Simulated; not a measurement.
# Na2Al2B2O7: core levels, part 2 of 3

Wanted: core-level energies of Na2Al2B2O7, as photoemission would probe them. The cell is a refined structure from the COD. Planned: a relaxation, then the dielectric response, then core holes.

DFT, PBE, plane-wave PAW, default files, scalar-relativistic. The steps go on from the part before.

**3. Electronic dielectric response**

The input, input.yaml:

```yaml
crystal:
  lattice:
    - [4.8113, 0.0, 0.0]
    - [-2.40565, 4.1667080252, 0.0]
    - [0.0, 0.0, 15.2781]
  atoms:
    - { symbol: Na, position: [0.0, 0.0, 0.0] }
    - { symbol: Na, position: [0.0, 0.0, 0.5] }
    - { symbol: Na, position: [0.0, 0.0, 0.25] }
    - { symbol: Na, position: [0.0, 0.0, 0.75] }
    - { symbol: Al, position: [0.3333333333, 0.6666666667, 0.6372062717] }
    - { symbol: Al, position: [0.3333333333, 0.6666666667, 0.8627937283] }
    - { symbol: Al, position: [0.6666666667, 0.3333333333, 0.3627937283] }
    - { symbol: Al, position: [0.6666666667, 0.3333333333, 0.1372062717] }
    - { symbol: B, position: [0.3333333333, 0.6666666667, 0.102370784] }
    - { symbol: B, position: [0.3333333333, 0.6666666667, 0.397629216] }
    - { symbol: B, position: [0.6666666667, 0.3333333333, 0.897629216] }
    - { symbol: B, position: [0.6666666667, 0.3333333333, 0.602370784] }
    - { symbol: O, position: [0.9597879545, 0.6121101409, 0.8975978312] }
    - { symbol: O, position: [0.3878898591, 0.3476778136, 0.8975978312] }
    - { symbol: O, position: [0.6523221864, 0.0402120455, 0.8975978312] }
    - { symbol: O, position: [0.3878898591, 0.0402120455, 0.6024021688] }
    - { symbol: O, position: [0.6523221864, 0.6121101409, 0.6024021688] }
    - { symbol: O, position: [0.9597879545, 0.3476778136, 0.6024021688] }
    - { symbol: O, position: [0.0402120455, 0.3878898591, 0.1024021688] }
    - { symbol: O, position: [0.6121101409, 0.6523221864, 0.1024021688] }
    - { symbol: O, position: [0.3476778136, 0.9597879545, 0.1024021688] }
    - { symbol: O, position: [0.6121101409, 0.9597879545, 0.3975978312] }
    - { symbol: O, position: [0.3476778136, 0.3878898591, 0.3975978312] }
    - { symbol: O, position: [0.0402120455, 0.6523221864, 0.3975978312] }
    - { symbol: O, position: [0.6666666667, 0.3333333333, 0.25] }
    - { symbol: O, position: [0.3333333333, 0.6666666667, 0.75] }
kpoints:
  mp_grid: { grid: [5, 5, 2] }
scf:
  occupations: { method: fixed }
hamiltonian:
  xc: pbe
  pseudopotentials: { kind: paw }
output:
  forces: true
dielectric:
  field_mesh: kpoints
```

The run is started by

```console
> dft run input.yaml --threads 1 --pin off --max-ram 3072MiB --backend cpu --events-out ev --progress --plain --runs-dir out
```

Output:

```text
Warning: RAYON_NUM_THREADS=1 ignored (pool sized by the plan → 1); use --threads N
Engine: dft, x86_64-unknown-linux-gnu
Pseudopotentials: kind: paw
Pseudopotential: Na, paw, valence charge 9, recommended cutoff 420 eV (normal), Na.paw
Pseudopotential: Al, paw, valence charge 3, recommended cutoff 420 eV (normal), Al.paw
Pseudopotential: B, paw, valence charge 3, recommended cutoff 420 eV (normal), B.paw
Pseudopotential: O, paw, valence charge 6, recommended cutoff 420 eV (normal), O.paw
Functional definition: PBE
  parameter kappa = 0.804
  parameter beta = 0.06672455060314922
  exchange = pbe_x(kappa = kappa, mu = beta*pi^2/3)
  correlation = pbe_c(beta = beta)
Crystal: 26 atoms, lattice volume = 306.284 Å³
Basis set: ecut = 420 eV, 5895 PW (Γ), exchange–correlation on 72×72×216 points (8 copies of the dense FFT grid, shifted against one another)
Bands: 98, of which v1, the nominal top of the filled ones, is band 72 counted from 1 (71 counted from 0)
Symmetry: 12 space group operations
k-points: 18 of 50 (irreducible under 2 space group operations, time reversal used)
Non-local potential: Na, projectors of the file, l = 0: 3, l = 1: 2, l = 2: 1
Non-local potential: Al, projectors of the file, l = 0: 2, l = 1: 2, l = 2: 1
Non-local potential: B, projectors of the file, l = 0: 2, l = 1: 2, l = 2: 1
Non-local potential: O, projectors of the file, l = 0: 2, l = 1: 2, l = 2: 1
PAW form: soft (Blöchl's): semilocal exchange-correlation on the pseudo side does not see the compensation charge
PAW one-centre angular grid: Na, 110 points (default); XC on 64 Gauss nodes
PAW one-centre angular grid: Al, 110 points (default); XC on 64 Gauss nodes
PAW one-centre angular grid: B, 110 points (default); XC on 64 Gauss nodes
PAW one-centre angular grid: O, 110 points (default); XC on 64 Gauss nodes
Initial density: superposition of atomic densities (neutral atoms: chi_scale 0, normalization atom), corrected by the library's trained network
Initial wavefunctions: pseudopotential atomic-orbital guess
Functional: x = pbe(κ = 0.804, μ = 0.2195149727645171), c = pbe(β = 0.06672455060314922)
SCF iter   1: F=—  HF=-16695.244891 eV  |F-HF|=—  |Δ(HF+E_count)|=         —  Δρ=1.44e-3  dr2=8.04e-3  ethr=1.77e-3  ⟨swp⟩=5.1  Hψ=6173  notcnv=0  defer=431
preconditioner: auto → Resta (q_TF=auto, 2.406 Å⁻¹)  ε∞=2.8  [insulator: Δε(μ)=4.476 eV  Ē_g=18.427 eV  n_scr=64 (ndim 8)  ℏωp=24.7 eV  f_vac=0.065  ε∞_Penn≈2.8]
SCF iter   2: F=—  HF=-16695.244085 eV  |F-HF|=—  |Δ(HF+E_count)|=   8.06e-4  Δρ=7.62e-4  dr2=1.12e-3  ethr=5.58e-6  ⟨swp⟩=2.5  Hψ=3291  notcnv=0  defer=432
SCF iter   3: F=—  HF=-16695.245566 eV  |F-HF|=—  |Δ(HF+E_count)|=   1.48e-3  Δρ=2.98e-4  dr2=2.52e-4  ethr=7.80e-7  ⟨swp⟩=2.0  Hψ=2263  notcnv=0  defer=432
SCF iter   4: F=—  HF=-16695.245823 eV  |F-HF|=—  |Δ(HF+E_count)|=   2.57e-4  Δρ=1.12e-4  dr2=3.31e-5  ethr=1.75e-7  ⟨swp⟩=2.0  Hψ=2263  notcnv=0  defer=432
SCF iter   5: F=—  HF=-16695.245847 eV  |F-HF|=—  |Δ(HF+E_count)|=   2.31e-5  Δρ=3.17e-5  dr2=2.09e-6  ethr=2.30e-8  ⟨swp⟩=2.0  Hψ=2239  notcnv=0  defer=430
SCF iter   6: F=—  HF=-16695.245881 eV  |F-HF|=—  |Δ(HF+E_count)|=   3.49e-5  Δρ=1.03e-5  dr2=2.94e-7  ethr=1.45e-9  ⟨swp⟩=2.0  Hψ=2895  notcnv=0  defer=429
SCF iter   7: F=—  HF=-16695.245882 eV  |F-HF|=—  |Δ(HF+E_count)|=   3.77e-7  Δρ=4.45e-6  dr2=4.48e-8  ethr=2.04e-10  ⟨swp⟩=2.0  Hψ=2341  notcnv=0  defer=429
SCF iter   8: F=—  HF=-16695.245882 eV  |F-HF|=—  |Δ(HF+E_count)|=   8.56e-9  Δρ=1.53e-6  dr2=5.80e-9  ethr=3.11e-11  ⟨swp⟩=2.0  Hψ=2441  notcnv=0  defer=429
SCF iter   9: F=—  HF=-16695.245882 eV  |F-HF|=—  |Δ(HF+E_count)|=   3.38e-9  Δρ=3.19e-7  dr2=3.53e-10  ethr=4.03e-12  ⟨swp⟩=2.0  Hψ=2205  notcnv=0  defer=429
SCF iter  10: F=-16695.245882 eV  HF=-16695.245882 eV  |F-HF|=1.82e-11  |Δ(HF+E_count)|=  5.64e-10  Δρ=8.35e-8  dr2=1.97e-11  ethr=1.00e-12  ⟨swp⟩=17.0  Hψ=11772  notcnv=0
SCF 1 converged in 10 iterations: F = -16695.245882 eV  dr2 = 1.97e-11
NSCF: frozen V_eff on 6 k-points
DFPT response loops at Γ: preconditioner auto → Resta (q_TF=auto, 2.406 Å⁻¹)  ε∞=3.7 (no band partly filled); β = 1.00, the filter's whole step (`scf.mixing.beta` (0.50) is not read by the response loops at its default; to damp them type it under 1.00, their step now; it binds the ground state too); Broyden in place of MSR1
SCF converged after 10 iterations
Free energy (F): -16695.245882 eV
Harris-Foulkes:  -16695.245882 eV  (|F-HF|=1.82e-11)
Internal energy: -16695.245882 eV  (E = F + TS)
E sigma→0 (E₀):  -16695.245882 eV
Fermi energy:    2.824167 eV
--- Per-component energies (eV) ---
  E_band       = -1177.031698
  E_kinetic    = 3271.574853
  E_local      = -11283.501511  (includes V_loc(G=0)·N_el)
  E_nonlocal   = 1222.647308
  E_hartree    = 4054.109425
  E_xc         = -1485.529307
  E_vxc        = -1797.961292  (∫ρ·V_xc dr)
  E_paw        = -5461.663300  (= ΣΔE_a)
  E_vpaw       = -698.045168  (= ΣTr[D̂ρ^β])
  E_aug_tail   = 0.035412  (compensation charges beyond the density's cutoff)
  E_ewald      = -7012.918762
  E_smearing   = -0.000000  (= −TS)
  E_closure    = -0.000000  (closes the sum)
  Σ components = -16695.245882   (vs F -16695.245882, Δ=0.00e0)
--- Forces (eV/Å), atoms counted from 1 ---
  atom   1  Na     0.00000000     0.00000000     0.00000000
  atom   2  Na     0.00000000     0.00000000     0.00000000
  atom   3  Na     0.00000000     0.00000000     0.00000000
  atom   4  Na    -0.00000000    -0.00000000    -0.00000000
  atom   5  Al    -0.00000000    -0.00000000     0.00058877
  atom   6  Al    -0.00000000    -0.00000000    -0.00058877
  atom   7  Al     0.00000000     0.00000000    -0.00058877
  atom   8  Al     0.00000000     0.00000000     0.00058877
  atom   9  B      0.00000000     0.00000000    -0.00249434
  atom  10  B      0.00000000    -0.00000000     0.00249434
  atom  11  B      0.00000000     0.00000000     0.00249434
  atom  12  B      0.00000000     0.00000000    -0.00249434
  atom  13  O     -0.00294173    -0.00477516    -0.00072813
  atom  14  O      0.00560627    -0.00016003    -0.00072813
  atom  15  O     -0.00266454     0.00493519    -0.00072813
  atom  16  O      0.00266454     0.00493519     0.00072813
  atom  17  O      0.00294173    -0.00477516     0.00072813
  atom  18  O     -0.00560627    -0.00016003     0.00072813
  atom  19  O      0.00294173     0.00477516     0.00072813
  atom  20  O     -0.00560627     0.00016003     0.00072813
  atom  21  O      0.00266454    -0.00493519     0.00072813
  atom  22  O     -0.00266454    -0.00493519    -0.00072813
  atom  23  O     -0.00294173     0.00477516    -0.00072813
  atom  24  O      0.00560627     0.00016003    -0.00072813
  atom  25  O      0.00000000     0.00000000     0.00000000
  atom  26  O     -0.00000000     0.00000000    -0.00000000
  max |Σ_I F_I| component: 3.47e-18 eV/Å
--- Band table (eV; the first three rows and the last of 18) ---
  k-point 0: bands = ["-46.9410", "-46.9410", "-45.1118", "-45.1118", "-18.8590", "-18.8590", "-18.8590", "-18.8590", "-18.8425", "-18.8424", "-17.0815", "-17.0815", "-17.0814", "-17.0814", "-17.0691", "-17.0678", "-15.7346", "-15.6942", "-15.5700", "-15.5275", "-13.9751", "-13.9751", "-13.9725", "-13.9725", "-13.9263", "-13.9263", "-13.9236", "-13.9236", "-13.1178", "-13.1138", "-3.7875", "-3.6558", "-3.5616", "-3.4247", "-2.0928", "-2.0928", "-2.0708", "-2.0708", "-2.0487", "-2.0487", "-2.0271", "-2.0271", "-1.5693", "-1.2080", "-1.0783", "-0.3498", "0.1268", "0.5818", "1.2433", "1.2433", "1.3149", "1.3149", "1.6234", "1.7158", "1.7158", "1.7535", "1.7535", "1.7628", "1.7685", "1.8800", "2.0703", "2.0703", "2.1067", "2.1067", "2.1872", "2.1872", "2.3765", "2.3765", "2.6736", "2.6736", "2.7998", "2.7998", "7.3205", "8.1605", "9.1032", "9.6116", "9.8982", "10.6559", "11.0262", "11.1897", "11.2733", "12.5728", "12.7530", "12.7530", "12.7662", "12.7662", "13.7811", "14.2624", "14.2624", "14.3075", "14.3075", "14.4844", "14.5860", "14.9798", "14.9798", "15.0226", "15.3963", "15.3963"]
  k-point 1: bands = ["-46.9410", "-46.9410", "-45.1118", "-45.1118", "-18.8590", "-18.8590", "-18.8590", "-18.8590", "-18.8425", "-18.8425", "-17.0815", "-17.0815", "-17.0815", "-17.0815", "-17.0684", "-17.0684", "-15.7169", "-15.7169", "-15.5462", "-15.5462", "-13.9738", "-13.9738", "-13.9738", "-13.9738", "-13.9249", "-13.9249", "-13.9249", "-13.9249", "-13.1158", "-13.1158", "-3.7404", "-3.7404", "-3.4743", "-3.4743", "-2.0844", "-2.0844", "-2.0844", "-2.0844", "-2.0355", "-2.0355", "-2.0355", "-2.0355", "-1.4613", "-1.4613", "-0.6918", "-0.6918", "0.4024", "0.4024", "1.2765", "1.2765", "1.2765", "1.2765", "1.6702", "1.6702", "1.7373", "1.7373", "1.7373", "1.7373", "1.8481", "1.8481", "2.0817", "2.0817", "2.0817", "2.0817", "2.2778", "2.2778", "2.2778", "2.2778", "2.7475", "2.7475", "2.7475", "2.7475", "7.6325", "7.6325", "9.7293", "9.7293", "9.9222", "9.9222", "10.9336", "10.9336", "12.2268", "12.2268", "12.7594", "12.7594", "12.7594", "12.7594", "13.8217", "13.8217", "14.2835", "14.2835", "14.2835", "14.2835", "15.1465", "15.1465", "15.1465", "15.1465", "15.4391", "15.4391"]
  k-point 2: bands = ["-46.9410", "-46.9410", "-45.1118", "-45.1118", "-18.8608", "-18.8608", "-18.8592", "-18.8592", "-18.8420", "-18.8420", "-17.0905", "-17.0904", "-17.0829", "-17.0829", "-17.0585", "-17.0576", "-15.6245", "-15.5908", "-15.5002", "-15.4657", "-14.0999", "-14.0724", "-14.0583", "-14.0329", "-13.9893", "-13.9883", "-13.9587", "-13.9581", "-13.0916", "-13.0882", "-3.6595", "-3.5379", "-3.4476", "-3.3196", "-2.1888", "-2.1645", "-2.1456", "-2.1148", "-1.8497", "-1.8306", "-1.8179", "-1.7993", "-1.3814", "-1.0865", "-0.9373", "-0.3797", "0.0665", "0.3716", "1.1439", "1.1551", "1.1710", "1.2109", "1.4591", "1.5532", "1.5717", "1.5907", "1.7242", "1.7617", "1.7940", "1.8212", "1.8502", "1.9378", "1.9610", "2.1043", "2.2376", "2.2487", "2.2878", "2.3410", "2.5541", "2.6730", "2.7124", "2.7733", "7.8954", "8.6370", "9.5394", "9.7083", "9.9903", "10.4980", "11.1403", "11.2014", "11.6043", "12.1684", "12.6956", "12.8506", "12.8526", "12.9859", "13.5283", "13.5438", "13.5903", "13.7389", "14.0669", "14.1463", "14.1696", "14.4772", "14.9193", "15.0321", "15.3041", "15.6404"]
  k-point 17: bands = ["-46.9410", "-46.9410", "-45.1118", "-45.1118", "-18.8628", "-18.8628", "-18.8599", "-18.8599", "-18.8414", "-18.8414", "-17.0987", "-17.0987", "-17.0872", "-17.0872", "-17.0450", "-17.0450", "-15.4429", "-15.4420", "-15.3769", "-15.3763", "-14.2577", "-14.2471", "-14.1968", "-14.1863", "-14.0403", "-14.0392", "-14.0064", "-14.0053", "-13.0613", "-13.0611", "-3.3768", "-3.3633", "-3.1543", "-3.1434", "-2.3627", "-2.3366", "-2.2337", "-2.2164", "-1.5399", "-1.5253", "-1.5030", "-1.4881", "-1.0221", "-1.0107", "-0.5633", "-0.5452", "-0.0383", "0.0005", "0.6349", "0.6808", "0.8329", "0.9235", "1.2750", "1.3179", "1.3591", "1.3842", "1.6190", "1.6442", "1.7084", "1.7197", "1.8800", "1.8889", "1.9440", "1.9746", "2.3468", "2.3519", "2.5043", "2.5070", "2.5890", "2.6286", "2.7447", "2.7470", "9.0032", "9.0216", "9.9436", "10.0188", "10.5149", "10.6225", "10.8244", "10.8809", "11.7996", "11.9168", "12.3736", "12.4481", "12.6409", "12.6689", "13.0051", "13.2018", "13.3756", "13.4538", "13.7269", "14.0244", "14.0552", "14.2712", "14.4366", "14.6283", "15.4065", "15.5242"]
--- Dielectric response (ions clamped): 2 representative field directions + reference, on 18 of 50 k-points (Σ response iterations 20) ---
  k mesh reduced under 2 symmetry operations, with k and −k counted as one. Each operation leaves every solved perturbation unchanged. A smaller set is not considered because the run solves the response to a homogeneous field
  ε∞ (high-frequency dielectric tensor):
        2.601584    -0.000000     0.000000
        0.000000     2.601584     0.000000
       -0.000000    -0.000000     2.316455
  Born effective charges Z* (e; rows j = field, columns β = displacement):
    site 0:
         1.06592    0.02781    0.00000
        -0.02781    1.06592   -0.00000
         0.00000   -0.00000    1.14612
    site 1:
         1.06592   -0.02781    0.00000
         0.02781    1.06592   -0.00000
         0.00000   -0.00000    1.14612
    site 2:
         1.16061   -0.00000    0.00000
        -0.00000    1.16061   -0.00000
         0.00000   -0.00000    1.15901
    site 3:
         1.16061   -0.00000    0.00000
        -0.00000    1.16061   -0.00000
         0.00000   -0.00000    1.15901
    site 4:
         2.65204    0.23745    0.00000
        -0.23745    2.65204   -0.00000
         0.00000   -0.00000    2.52221
    site 5:
         2.65204   -0.23745    0.00000
         0.23745    2.65204   -0.00000
         0.00000   -0.00000    2.52221
    site 6:
         2.65204    0.23745    0.00000
        -0.23745    2.65204   -0.00000
         0.00000   -0.00000    2.52221
    site 7:
         2.65204   -0.23745    0.00000
         0.23745    2.65204   -0.00000
         0.00000   -0.00000    2.52221
    site 8:
         2.73998    0.24651    0.00000
        -0.24651    2.73998   -0.00000
         0.00000   -0.00000    0.53377
    site 9:
         2.73998   -0.24651    0.00000
         0.24651    2.73998   -0.00000
         0.00000   -0.00000    0.53377
    site 10:
         2.73998    0.24651    0.00000
        -0.24651    2.73998   -0.00000
         0.00000   -0.00000    0.53377
    site 11:
         2.73998   -0.24651    0.00000
         0.24651    2.73998   -0.00000
         0.00000   -0.00000    0.53377
    site 12:
        -2.01265   -0.64641    0.14243
        -0.59271   -1.87200    0.02873
         0.16471    0.04101   -1.00076
    site 13:
        -2.44371    0.34383   -0.09610
         0.39754   -1.44093    0.10898
        -0.11787    0.12214   -1.00076
    site 14:
        -1.37061    0.22202   -0.04633
         0.27572   -2.51404   -0.13771
        -0.04684   -0.16315   -1.00076
    site 15:
        -1.37061   -0.22202   -0.04633
        -0.27572   -2.51404    0.13771
        -0.04684    0.16315   -1.00076
    site 16:
        -2.01265    0.64641    0.14243
         0.59271   -1.87200   -0.02873
         0.16471   -0.04101   -1.00076
    site 17:
        -2.44371   -0.34383   -0.09610
        -0.39754   -1.44093   -0.10898
        -0.11787   -0.12214   -1.00076
    site 18:
        -2.01265   -0.64641    0.14243
        -0.59271   -1.87200    0.02873
         0.16471    0.04101   -1.00076
    site 19:
        -2.44371    0.34383   -0.09610
         0.39754   -1.44093    0.10898
        -0.11787    0.12214   -1.00076
    site 20:
        -1.37061    0.22202   -0.04633
         0.27572   -2.51404   -0.13771
        -0.04684   -0.16315   -1.00076
    site 21:
        -1.37061   -0.22202   -0.04633
        -0.27572   -2.51404    0.13771
        -0.04684    0.16315   -1.00076
    site 22:
        -2.01265    0.64641    0.14243
         0.59271   -1.87200   -0.02873
         0.16471   -0.04101   -1.00076
    site 23:
        -2.44371   -0.34383   -0.09610
        -0.39754   -1.44093   -0.10898
        -0.11787   -0.12214   -1.00076
    site 24:
        -1.35661   -0.00000    0.00000
         0.00000   -1.35661   -0.00000
         0.00000   -0.00000   -2.41257
    site 25:
        -1.35661   -0.00000    0.00000
         0.00000   -1.35661   -0.00000
         0.00000   -0.00000   -2.41257
  Z* charge neutrality: 1.639e-4 e pre-enforcement
  k-mesh period / interband length: 24.1 Å / 1.08 Å = 22.24 at k = (0.0000, 0.0000, 0.0000), direct gap 4.521 eV — 14 or more, which is no proof of convergence
```

Run time: 6 min. Hardware: 1 thread of an x86-64 CPU, shared host; peak memory 2.1 GiB.

Principal values of ε∞: 2.32, 2.60, 2.60; mean 2.51.

```tsv
element	atoms	principal values of Z* (e)	mean
Na	1, 2	+1.07, +1.07, +1.15	+1.10
Na	3, 4	+1.16, +1.16, +1.16	+1.16
Al	5, 6, 7, 8	+2.52, +2.65, +2.65	+2.61
B	9, 10, 11, 12	+0.53, +2.74, +2.74	+2.00
O	13, 14, 15, 16, …	-2.58, -1.34, -0.97	-1.63
O	25, 26	-2.41, -1.36, -1.36	-1.71
```

(Part 2 of 3 ends here.)
